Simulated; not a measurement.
**ScIn: convergence with xc grid**

The system is ScIn.

```
In Sc
1.0
     3.19494    0.00000    0.00000
     0.00000    3.19494    0.00000
     0.00000    0.00000    4.37974
In Sc
1 1
Direct
  0.50000 0.50000 0.50000
  0.00000 0.00000 0.00000
```

The cell comes from a database or a generator and needn't be the stable form of this composition.

```yaml
Program: an electronic-structure code
Task: convergence study
Functional: r2SCAN
Potentials_or_basis: built-in PAW
Cutoff: "500 eV (not typed: the program's choice for these potentials)"
k_mesh: 7 × 7 × 5
Occupations: methfessel-paxton, width 0.1 eV
Spin: spin-orbit coupling, no magnetisation
```

These are the settings of the first run; the series varies xc grid, with any setting tied to it.

Hardware: 2 threads of Arm Neoverse V1 (shared host).

```tsv
xc grid	energy less the tightest run, at zero smearing (meV/atom)	pressure (GPa)	SCF cycles	CPU time (s)	peak memory (GiB)
1	0.02	-0.57	9	17	0.54
2	0.17	-0.61	9	17	0.55
3	0.08	-0.61	9	17	0.56
4	0.03	-0.61	9	19	0.59
5	0.00	-0.61	9	21	0.66
```

Against the tightest run, the energy stays within 1 meV/atom from 1 on; the pressure stays within 0.1 GPa from 1 on. The tightest run that finished is the yardstick and may itself not be fully converged.

Caveat, for the tightest run too: the PAW data sets come from PBE, with cores solved anew for the run's functional, which leaves a small shift of forces and pressure.
